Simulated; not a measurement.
# GaSb: Nb on a Ga site, part 2 of 4

What does Nb on a Ga site do to the electrons of GaSb? The defect is relaxed in a supercell and its densities are compared with the perfect crystal's.

DFT PBE, scalar-relativistic, plane waves, PAW.

## (3) Relaxing the defect cell

Atoms within 3.2 Å of the site are nudged at random by about 0.03 Å and given small starting moments, so that symmetry and spin can break.

input.yaml, as its differences from that of step 2:

```diff
@@ -6,3 +6,3 @@
   atoms:
-    - { symbol: Ga, position: [0.083675, 0.417008, 0.0] }
+    - { symbol: Nb, position: [0.0835210936, 0.4135792642, -0.0022137846], spin: 0.5 }
     - { symbol: Ga, position: [0.583675, 0.917008, 0.0] }
@@ -30,3 +30,3 @@
     - { symbol: Ga, position: [0.000342, 0.167009, 0.166667] }
-    - { symbol: Sb, position: [0.270442, 0.603775, 0.0] }
+    - { symbol: Sb, position: [0.2705809971, 0.5979791277, 0.0007117633], spin: 0.5 }
     - { symbol: Sb, position: [0.770442, 0.103775, 0.0] }
@@ -43,4 +43,4 @@
     - { symbol: Sb, position: [0.353775, 0.020442, 0.0] }
-    - { symbol: Sb, position: [0.853775, 0.520442, 0.0] }
-    - { symbol: Sb, position: [0.020441, 0.187108, 0.833333] }
+    - { symbol: Sb, position: [0.8532503097, 0.5214337215, 0.0022013786], spin: 0.5 }
+    - { symbol: Sb, position: [0.0201466627, 0.1876505552, 0.8354382611], spin: 0.5 }
     - { symbol: Sb, position: [0.520441, 0.687108, 0.833333] }
@@ -53,3 +53,5 @@
     - { symbol: Sb, position: [0.687109, 0.853776, 0.166667] }
-    - { symbol: Sb, position: [0.187109, 0.353776, 0.166667] }
+    - { symbol: Sb, position: [0.1889591302, 0.3593465269, 0.1670415661], spin: 0.5 }
+magnetization:
+  spin_polarized: true
 basis:
@@ -67,5 +69,10 @@
   stress: false
-  eigenvalues: true
+  eigenvalues: false
   bader: false
-  write_density: true
+  write_density: false
   volumetric_format: npy
+  populations: true
+relax:
+  adjacent_minimum: "off"
+  max_steps: 30
+  f_tol: 0.05
```

Run with:

```bash
$ dft run input.yaml --threads 8 --pin off --max-ram 16384MiB --backend cpu --events-out ev --progress --plain --runs-dir out
```

Standard output:

```text
settings of this run that can trade accuracy for cost: output.eigenvalues: false. Do not mix this run's numbers with those of runs without the same settings; the input reference describes each key
Warning: RAYON_NUM_THREADS=8 ignored (pool sized by the plan → 8); use --threads N
Engine: dft, aarch64-unknown-linux-gnu
Pseudopotentials: kind: paw
Pseudopotential: Nb, paw, valence charge 13, recommended cutoff 420 eV (normal), Nb.paw
Pseudopotential: Ga, paw, valence charge 13, recommended cutoff 420 eV (normal), Ga.paw
Pseudopotential: Sb, paw, valence charge 15, recommended cutoff 420 eV (normal), Sb.paw
Functional definition: PBE
  parameter kappa = 0.804
  parameter beta = 0.06672455060314922
  exchange = pbe_x(kappa = kappa, mu = beta*pi^2/3)
  correlation = pbe_c(beta = beta)
Crystal: 48 atoms, lattice volume = 1383.738 Å³
Basis set: ecut = 420 eV, 27057 PW (Γ), exchange–correlation on 144×144×200 points (8 copies of the dense FFT grid, shifted against one another)
Bands: 405, of which v1, the nominal top of the filled ones, is band 336 counted from 1 (335 counted from 0)
Symmetry: 1 space group operations
Space group: P1 (ITA 1), of the structure as read, at distance tolerance 1.1e-4 Å
Magnetic group: BNS 1.1 (UNI 1), of the structure as read, at distance tolerance 1.1e-4 Å
k-points: 1
Non-local potential: Nb, projectors of the file, l = 0: 3, l = 1: 2, l = 2: 2, l = 3: 1
Non-local potential: Ga, projectors of the file, l = 0: 2, l = 1: 2, l = 2: 3, l = 3: 1
Non-local potential: Sb, projectors of the file, l = 0: 2, l = 1: 2, l = 2: 2, l = 3: 2
PAW form: soft (Blöchl's): semilocal exchange-correlation on the pseudo side does not see the compensation charge
PAW one-centre angular grid: Nb, 590 points (default); XC on 64 Gauss nodes
PAW one-centre angular grid: Ga, 590 points (default); XC on 64 Gauss nodes
PAW one-centre angular grid: Sb, 590 points (default); XC on 64 Gauss nodes
Initial density: superposition of atomic densities (chi_scale 0.1, normalization cell)
Starting moments: Σ|m| = 2.5 μB on 5 of 48 sites
Initial wavefunctions: pseudopotential atomic-orbital guess
Functional: x = pbe(κ = 0.804, μ = 0.2195149727645171), c = pbe(β = 0.06672455060314922)
iter 1 solved again at ethr=1.35e-3 eV; its pass at ethr=3.10e-3 eV (dr2=9.04e0 eV) is discarded
SCF iter   1: F=—  HF=-247192.305785 eV  |F-HF|=—  |Δ(HF+E_count)|=         —  Δρ=1.40e-2 (↑1.32e-2 ↓1.40e-2)  dr2=9.05e0  dr2_m=6.79e-2  M=1.704 μB ∫|m|=1.795 μB  β_m=0.30  ethr=1.35e-3  ⟨swp⟩=2.0  Hψ=3876  notcnv=0
Mixer restart at iter 1: flushing history
preconditioner: auto → Kerker (q_TF=auto, 2.419 Å⁻¹)  [metal: Δε(μ)=0.016 eV  Ē_g=13.155 eV  σ=0.050 eV  W_gap=0.18  n_scr=316 (ndim 8)  ℏωp=20.6 eV  f_vac=0.020  D(μ)=34.47/eV (n_scr^D=208)]
spin=Collinear: Kerker preconditioning applied to the charge; magnetization (m = ρ↑ − ρ↓) channel mixes plain (no charge-response kernel on spin).
SCF iter   2: F=—  HF=-247192.790615 eV  |F-HF|=—  |Δ(HF+E_count)|=   4.85e-1  Δρ=1.11e-2 (↑1.04e-2 ↓1.11e-2)  dr2=5.70e0  dr2_m=4.68e-2  M=1.765 μB ∫|m|=1.847 μB  β_m=0.65  ethr=1.35e-3  ⟨swp⟩=2.0  Hψ=934  notcnv=0
SCF iter   3: F=—  HF=-247193.710241 eV  |F-HF|=—  |Δ(HF+E_count)|=   9.20e-1  Δρ=3.50e-3 (↑3.50e-3 ↓2.81e-3)  dr2=1.06e0  dr2_m=2.16e-2  M=1.985 μB ∫|m|=2.112 μB  β_m=0.61  ethr=8.48e-4  ⟨swp⟩=2.0  Hψ=1620  notcnv=0
SCF iter   4: F=—  HF=-247193.564368 eV  |F-HF|=—  |Δ(HF+E_count)|=   1.46e-1  Δρ=2.03e-3 (↑2.03e-3 ↓1.31e-3)  dr2=5.24e-1  dr2_m=9.54e-3  M=1.996 μB ∫|m|=2.220 μB  β_m=0.81  ethr=1.58e-4  ⟨swp⟩=2.0  Hψ=1375  notcnv=0  defer=58
SCF iter   5: F=—  HF=-247193.629357 eV  |F-HF|=—  |Δ(HF+E_count)|=   6.50e-2  Δρ=7.39e-4 (↑6.15e-4 ↓7.39e-4)  dr2=6.73e-2  dr2_m=7.03e-4  M=1.998 μB ∫|m|=2.367 μB  β_m=0.90  ethr=7.80e-5  ⟨swp⟩=3.5  Hψ=1590  notcnv=0  defer=58
preconditioner: auto → Resta (q_TF=auto, 2.419 Å⁻¹)  ε∞=3.3  [insulator: Δε(μ)=0.185 eV  Ē_g=13.471 eV  σ=0.050 eV  W_gap=0.99  n_scr=316 (ndim 8)  ℏωp=20.6 eV  f_vac=0.061  D(μ)=0.89/eV (n_scr^D=0)  ε∞_Penn≈3.3]
spin=Collinear: Resta preconditioning applied to the charge; magnetization (m = ρ↑ − ρ↓) channel mixes plain (no charge-response kernel on spin).
SCF iter   6: F=—  HF=-247193.657653 eV  |F-HF|=—  |Δ(HF+E_count)|=         —  Δρ=4.64e-4 (↑4.64e-4 ↓3.04e-4)  dr2=1.69e-2  dr2_m=3.45e-4  M=1.999 μB ∫|m|=2.438 μB  β_m=0.90  ethr=1.00e-5  ⟨swp⟩=2.5  Hψ=1560  notcnv=0  defer=91
SCF iter   7: F=—  HF=-247193.666047 eV  |F-HF|=—  |Δ(HF+E_count)|=   8.39e-3  Δρ=1.45e-4 (↑1.45e-4 ↓1.33e-4)  dr2=1.09e-2  dr2_m=1.77e-5  M=1.999 μB ∫|m|=2.455 μB  β_m=0.79  ethr=2.52e-6  ⟨swp⟩=2.0  Hψ=1547  notcnv=0  defer=112
SCF iter   8: F=—  HF=-247193.665755 eV  |F-HF|=—  |Δ(HF+E_count)|=   2.92e-4  Δρ=9.00e-5 (↑9.00e-5 ↓7.16e-5)  dr2=7.13e-4  dr2_m=3.15e-5  M=1.998 μB ∫|m|=2.454 μB  β_m=0.85  ethr=1.62e-6  ⟨swp⟩=2.0  Hψ=899  notcnv=0  defer=116
SCF iter   9: F=—  HF=-247193.666336 eV  |F-HF|=—  |Δ(HF+E_count)|=   5.81e-4  Δρ=3.41e-5 (↑3.41e-5 ↓3.36e-5)  dr2=1.15e-4  dr2_m=1.76e-6  M=1.998 μB ∫|m|=2.453 μB  β_m=0.85  ethr=1.06e-7  ⟨swp⟩=2.0  Hψ=1480  notcnv=0  defer=118
SCF iter  10: F=—  HF=-247193.666470 eV  |F-HF|=—  |Δ(HF+E_count)|=   1.34e-4  Δρ=1.57e-5 (↑1.57e-5 ↓1.47e-5)  dr2=2.92e-5  dr2_m=1.20e-7  M=1.998 μB ∫|m|=2.452 μB  β_m=0.75  ethr=1.71e-8  ⟨swp⟩=2.0  Hψ=1376  notcnv=0  defer=118
SCF iter  11: F=-247193.666479 eV  HF=-247193.666478 eV  |F-HF|=7.42e-7  |Δ(HF+E_count)|=   8.21e-6  Δρ=5.49e-6 (↑5.49e-6 ↓5.22e-6)  dr2=1.56e-6  dr2_m=6.47e-8  M=1.998 μB ∫|m|=2.452 μB  ethr=4.34e-9  ⟨swp⟩=3.0  Hψ=1914  notcnv=0
SCF 1 converged in 11 iterations: F = -247193.666479 eV  dr2 = 1.56e-6
relax step   1: F+E_penalty+E_count = -247193.66647898 eV  Δ(F+E_penalty+E_count) = +0.000e0 eV  max|allowed force component| = 8.097e-1 eV/Å  Δτ_max = 0.0000 Å  (11 SCF iters, dr2 threshold 6.25e-5 eV, accepted)
[... 14 lines left out ...]
relax step   2: F+E_penalty+E_count = -247193.61744352 eV  Δ(F+E_penalty+E_count) = +4.904e-2 eV  max|allowed force component| = 1.190e0 eV/Å  Δτ_max = 0.1561 Å  (7 SCF iters, dr2 threshold 4.10e-5 eV, rejected (line search))
[... 14 lines left out ...]
relax step   3: F+E_penalty+E_count = -247193.80015779 eV  Δ(F+E_penalty+E_count) = -1.337e-1 eV  max|allowed force component| = 5.516e-2 eV/Å  Δτ_max = 0.0677 Å  (11 SCF iters, accepted)
[... 11 lines left out ...]
relax step   4: F+E_penalty+E_count = -247193.79083052 eV  Δ(F+E_penalty+E_count) = +9.327e-3 eV  max|allowed force component| = 1.334e-1 eV/Å  Δτ_max = 0.0353 Å  (8 SCF iters, rejected (line search))
[... 10 lines left out ...]
relax step   5: F+E_penalty+E_count = -247193.80297851 eV  Δ(F+E_penalty+E_count) = -2.821e-3 eV  max|allowed force component| = 8.655e-3 eV/Å  Δτ_max = 0.0169 Å  (7 SCF iters, accepted)
SCF converged after 7 iterations
Magnetization: 1.9988 μB (336.9994 up, 335.0006 down)
Absolute magnetization: 2.4734 μB (∫|ρ↑−ρ↓|, with the PAW one-centre terms)
Spin contamination: 0.0502 ħ² per cell (⟨S²⟩ above its minimum at these occupations)
Per-site moments (μB) at R_I (Å): [(1.0278952105938044, 1.1022398621417593), (0.0009458086058980183, 1.0900832905533437), (0.013513891242747676, 1.0857520021470037), (0.011121950224511167, 1.0882462213973318), (-0.0011825663849278243, 1.0840475617424916), (0.013062037484346083, 1.085759477426718), (-0.00017262289541523893, 1.0843426889690653), (-0.00014501313112606174, 1.084324064894624), (-0.001150883374343477, 1.0840722562975122), (0.013013227323117327, 1.0857525157294279), (0.011154446549888324, 1.0884123390229763), (0.013496061397564927, 1.0854790373275818), (0.007759882464620888, 1.0955310272695904), (0.008418696738098608, 1.0886230511656534), (0.01076856568561055, 1.083758321822628), (0.011311181437675483, 1.0918037190632106), (0.0006534212868929573, 1.085780347625256), (0.003584394836357302, 1.0854189585630887), (0.0010340838143486544, 1.085622718547466), (0.0010589812458464826, 1.085604846366911), (0.0006426090079717668, 1.0856785609585518), (0.003594781646669437, 1.085466352603968), (0.011302455685087623, 1.091674979888907), (0.01086932310015224, 1.0839489005776732), (-0.013098964268339754, 1.096562815257913), (-0.0023701312469175877, 1.0886230511656534), (-0.0017086251720590795, 1.083758321822628), (0.002655049162724156, 1.0918037190632106), (0.00048500656132278346, 1.085780347625256), (-0.000986188264890778, 1.0854189585630887), (-0.0008674091737433577, 1.085622718547466), (-0.0008598247609360848, 1.085604846366911), (0.0005153063331889272, 1.0856785609585518), (-0.0010059176377131174, 1.085466352603968), (0.0026679280481724217, 1.091674979888907), (-0.0016931643934799258, 1.0839489005776732), (0.0030003046810948724, 1.0900832905533437), (-0.01761574457315012, 1.0980907210707578), (-0.015484971118506387, 1.0882462213973318), (0.005411754335705657, 1.0857520021470037), (0.003515834133822022, 1.085759477426718), (0.000256791868071569, 1.0840475617424916), (-0.00019057027690331987, 1.084324064894624), (-0.0002258696336518281, 1.0843426889690653), (0.0034840295076650615, 1.0857525157294279), (0.00027969353045032924, 1.0840722562975122), (0.005445457692336979, 1.0854790373275818), (-0.015489474296685093, 1.0884123390229763)]
Free energy (F): -247193.802979 eV
Harris-Foulkes:  -247193.802979 eV  (|F-HF|=1.14e-8)
Internal energy: -247193.802413 eV  (E = F + TS)
E sigma→0 (E₀):  -247193.802696 eV
Entropy (-TS):   -0.000565 eV (-0.012 meV/atom)
Fermi energy:    7.757932 eV
--- Per-component energies (eV) ---
  E_band       = -6404.132337
  E_kinetic    = 8027.802296
  E_local      = -93216.142364  (includes V_loc(G=0)·N_el)
  E_nonlocal   = 18597.725467
  E_hartree    = 42755.751401
  E_xc         = -5077.745237
  E_vxc        = -3844.928618  (∫ρ·V_xc dr)
  E_paw        = -158650.719379  (= ΣΔE_a)
  E_vpaw       = -21480.090530  (= ΣTr[D̂ρ^β])
  E_aug_tail   = -0.002584  (compensation charges beyond the density's cutoff)
  E_ewald      = -59630.472015
  E_smearing   = -0.000565  (= −TS)
  E_closure    = -0.000000  (closes the sum)
  Σ components = -247193.802979   (vs F -247193.802979, Δ=0.00e0)
--- Forces (eV/Å), atoms counted from 1 ---
  atom   1  Nb     0.00633880    -0.00159628     0.00105079
  atom   2  Ga     0.00049605     0.00019648    -0.00193862
  atom   3  Ga    -0.00206528     0.00243833    -0.00332021
  atom   4  Ga     0.00027404    -0.00057800     0.00395418
  atom   5  Ga    -0.00232185     0.00463277    -0.00222720
  atom   6  Ga    -0.00255864     0.00281688     0.00298551
  atom   7  Ga    -0.00274387     0.00446284     0.00322480
  atom   8  Ga    -0.00565165    -0.00076249     0.00179856
  atom   9  Ga    -0.00538130    -0.00057722    -0.00205730
  atom  10  Ga    -0.00138906     0.00353757     0.00295774
  atom  11  Ga    -0.00040660     0.00143540     0.00676558
  atom  12  Ga     0.00079888    -0.00073826    -0.00570338
  atom  13  Ga    -0.00507655     0.00332885     0.00439933
  atom  14  Ga     0.00558870    -0.00487712     0.00814842
  atom  15  Ga     0.00191415    -0.00116261     0.00217368
  atom  16  Ga     0.00057962    -0.00392008    -0.00048549
  atom  17  Ga    -0.00038627     0.00115349    -0.00048879
  atom  18  Ga    -0.00040538    -0.00136765     0.00391541
  atom  19  Ga     0.00120907     0.00055984    -0.00026909
  atom  20  Ga    -0.00125190    -0.00229029     0.00042069
  atom  21  Ga    -0.00234295     0.00041899    -0.00034304
  atom  22  Ga     0.00062761     0.00043366     0.00307790
  atom  23  Ga     0.00146770     0.00277947    -0.00227257
  atom  24  Ga     0.00010143    -0.00406329    -0.00191400
  atom  25  Sb    -0.00556883     0.00255734    -0.00865463
  atom  26  Sb     0.00073985    -0.00064140     0.00672189
  atom  27  Sb    -0.00020656     0.00242811     0.00197062
  atom  28  Sb    -0.00310924     0.00274943    -0.00114806
  atom  29  Sb    -0.00022979     0.00302449    -0.00117383
  atom  30  Sb     0.00343250     0.00000148    -0.00188656
  atom  31  Sb    -0.00089140     0.00051877    -0.00554202
  atom  32  Sb     0.00050286    -0.00083369    -0.00486000
  atom  33  Sb    -0.00000157     0.00070621    -0.00226630
  atom  34  Sb     0.00196659     0.00000215    -0.00286739
  atom  35  Sb    -0.00346188     0.00215667    -0.00352931
  atom  36  Sb    -0.00227045    -0.00210417     0.00214524
  atom  37  Sb     0.00189947    -0.00344475    -0.00558295
  atom  38  Sb     0.00643825    -0.00465739     0.00375142
  atom  39  Sb    -0.00006973     0.00203979    -0.00018320
  atom  40  Sb    -0.00070462    -0.00496544    -0.00186522
  atom  41  Sb     0.00071724    -0.00210031     0.00016214
  atom  42  Sb     0.00180432    -0.00642647    -0.00051810
  atom  43  Sb    -0.00000871    -0.00131467     0.00305593
  atom  44  Sb     0.00105207     0.00181288     0.00197884
  atom  45  Sb     0.00176831    -0.00047441    -0.00044215
  atom  46  Sb     0.00776494     0.00246918    -0.00152999
  atom  47  Sb     0.00241074     0.00502284    -0.00050806
  atom  48  Sb    -0.00138700    -0.00478847    -0.00108010
  max |Σ_I F_I| component: 2.11e-6 eV/Å
--- Relaxed structure (5 steps of the walk, 3 accepted, 0 SCFs on fresh bases) ---
  F+E_penalty+E_count = -247193.80297851 eV   max|allowed force component| = 8.655e-3 eV/Å
  atoms:
    - { symbol: Nb, position: [0.07965554262896773, 0.41180305922744465, 9.76227827459708e-5] }
    - { symbol: Ga, position: [0.5846979972198271, 0.9200757204573438, 0.00021165677919601777] }
    - { symbol: Ga, position: [0.7461970712248486, 0.5832119001674088, 0.8317743305693855] }
    - { symbol: Ga, position: [0.2514252284882572, 0.08208677219935973, 0.8330370050170952] }
    - { symbol: Ga, position: [0.415935151435097, 0.7528784878609585, 0.6663035188904145] }
    - { symbol: Ga, position: [0.9156535664281007, 0.25220917793280545, 0.6650046750569474] }
    - { symbol: Ga, position: [0.08133969864141, 0.9177119589335988, 0.4990730659628536] }
    - { symbol: Ga, position: [0.5824279648028908, 0.41893285371755895, 0.5012156826502068] }
    - { symbol: Ga, position: [0.7499161921034978, 0.08685456358950377, 0.3340429934489495] }
    - { symbol: Ga, position: [0.25096388309002404, 0.5876079186603296, 0.3355474870993763] }
    - { symbol: Ga, position: [0.4185191900849704, 0.24903769228896874, 0.16721507013669076] }
    - { symbol: Ga, position: [0.914655654051334, 0.7520135505034172, 0.1685281113176998] }
    - { symbol: Ga, position: [0.1649518381540539, 0.8327995651717053, -7.290031970647037e-5] }
    - { symbol: Ga, position: [0.6660429597615102, 0.3318472125978663, -0.00012795092928818974] }
    - { symbol: Ga, position: [0.8355177259764257, -0.0026071537742076824, 0.8315967256177459] }
    - { symbol: Ga, position: [0.3348097485169968, 0.501491061293581, 0.8338817491781049] }
    - { symbol: Ga, position: [0.50110535538166, 0.1647019101218735, 0.66704389009552] }
    - { symbol: Ga, position: [0.0003256145193396134, 0.6651844564487945, 0.6659038359293672] }
    - { symbol: Ga, position: [0.1695338962569755, 0.33269826212487424, 0.5010743108567417] }
    - { symbol: Ga, position: [0.6685428255430655, 0.8318872225473422, 0.49898694078360645] }
    - { symbol: Ga, position: [0.8341428964400937, 0.4976428790667809, 0.33286446843846784] }
    - { symbol: Ga, position: [0.33443716962841574, -0.0007441522859814146, 0.3339055822825903] }
    - { symbol: Ga, position: [0.5010563639986438, 0.6673811600718104, 0.16617440507734596] }
    - { symbol: Ga, position: [0.004095125420828801, 0.16624475051437693, 0.16828465597363257] }
    - { symbol: Sb, position: [0.2673513622416291, 0.6018199824632461, 4.599553051191918e-5] }
    - { symbol: Sb, position: [0.7736327054026293, 0.10547926199883806, -1.7970425366942155e-5] }
    - { symbol: Sb, position: [0.9352377164008044, 0.768637164792742, 0.8325899085178451] }
    - { symbol: Sb, position: [0.43626082123946164, 0.27105039362079314, 0.833141074361645] }
    - { symbol: Sb, position: [0.6039347077942441, 0.9363548225311215, 0.6658311309585083] }
    - { symbol: Sb, position: [0.10442225301813984, 0.43803737498354567, 0.6666082259681392] }
    - { symbol: Sb, position: [0.27037098363959866, 0.10356632302040078, 0.5004285922752593] }
    - { symbol: Sb, position: [0.7697977391987898, 0.6032338082789591, 0.49939583111500735] }
    - { symbol: Sb, position: [0.9382684496019942, 0.2705980389990792, 0.3341623297038495] }
    - { symbol: Sb, position: [0.4379491721718273, 0.7715140866574235, 0.33345296636931887] }
    - { symbol: Sb, position: [0.6032092721276259, 0.43764771213214276, 0.16673451379035933] }
    - { symbol: Sb, position: [0.10264346731237306, 0.9363547550279673, 0.16725799497029611] }
    - { symbol: Sb, position: [0.3537992242277028, 0.01930317291313874, 7.892737549061724e-5] }
    - { symbol: Sb, position: [0.8514660499151601, 0.5226798711457878, 0.00024117434043727237] }
    - { symbol: Sb, position: [0.02164780570144531, 0.18410643573760926, 0.8301616608066938] }
    - { symbol: Sb, position: [0.519747285970704, 0.6889791764829966, 0.8322890495548891] }
    - { symbol: Sb, position: [0.6868102358411096, 0.35261902080066665, 0.6663532417320265] }
    - { symbol: Sb, position: [0.187141033078464, 0.8534938685205695, 0.6658206275792731] }
    - { symbol: Sb, position: [0.3547385443252168, 0.5216935289470502, 0.501268850759498] }
    - { symbol: Sb, position: [0.8537868380826484, 0.02076498989739492, 0.4991195711794064] }
    - { symbol: Sb, position: [0.02058644767417711, 0.6864760048919596, 0.33382000443853954] }
    - { symbol: Sb, position: [0.5215837360638047, 0.18792298054116943, 0.3345235274782551] }
    - { symbol: Sb, position: [0.6875730041710466, 0.8568415946488689, 0.1681117612587852] }
    - { symbol: Sb, position: [0.1919086783021711, 0.35455499702901694, 0.17019326216564112] }
--- Löwdin populations: 48 sites ---
  site symbol       q [e]    m [muB]
     0     Nb     12.8581     1.6814
     1     Ga     13.2870     0.0031
     2     Ga     13.3056     0.0344
     3     Ga     13.2960     0.0279
     4     Ga     13.2937     0.0010
     5     Ga     13.3058     0.0322
     6     Ga     13.2879     0.0010
     7     Ga     13.2878     0.0010
     8     Ga     13.2936     0.0011
     9     Ga     13.3056     0.0321
    10     Ga     13.2961     0.0280
    11     Ga     13.3054     0.0344
    12     Ga     13.2987     0.0257
    13     Ga     13.2993     0.0221
    14     Ga     13.2945     0.0243
    15     Ga     13.2896     0.0200
    16     Ga     13.2939     0.0066
    17     Ga     13.2941     0.0102
    18     Ga     13.2923     0.0042
    19     Ga     13.2923     0.0042
    20     Ga     13.2940     0.0065
    21     Ga     13.2941     0.0102
    22     Ga     13.2896     0.0201
    23     Ga     13.2945     0.0245
    24     Sb     14.7808    -0.0400
    25     Sb     14.6521    -0.0052
    26     Sb     14.6520    -0.0049
    27     Sb     14.6581     0.0048
    28     Sb     14.6681     0.0031
    29     Sb     14.6483    -0.0035
    30     Sb     14.6620    -0.0015
    31     Sb     14.6619    -0.0015
    32     Sb     14.6682     0.0032
    33     Sb     14.6482    -0.0036
    34     Sb     14.6580     0.0049
    35     Sb     14.6520    -0.0049
    36     Sb     14.6568     0.0099
    37     Sb     14.7772    -0.0490
    38     Sb     14.7735    -0.0443
    39     Sb     14.6613     0.0179
    40     Sb     14.6529     0.0116
    41     Sb     14.6636     0.0050
    42     Sb     14.6576     0.0029
    43     Sb     14.6577     0.0028
    44     Sb     14.6528     0.0115
    45     Sb     14.6635     0.0050
    46     Sb     14.6611     0.0180
    47     Sb     14.7733    -0.0443
  spilling = 0.001622 (of n_electrons = 672.000000)
settings of this run that can trade accuracy for cost: output.eigenvalues: false. Do not mix this run's numbers with those of runs without the same settings; the input reference describes each key
```

Run time: 2.6 min. Hardware: 8 threads of Arm Neoverse N1, shared host; peak memory 3.1 GiB.

| step | energy from step 1 (eV) | largest force component (eV/Å) |
| --- | --- | --- |
| 1 | 0.000 | 0.810 |
| 2 | 0.049 | 1.190 |
| 3 | -0.134 | 0.055 |
| 4 | -0.124 | 0.133 |
| 5 | -0.136 | 0.009 |

(Part 2 of 4 ends here.)
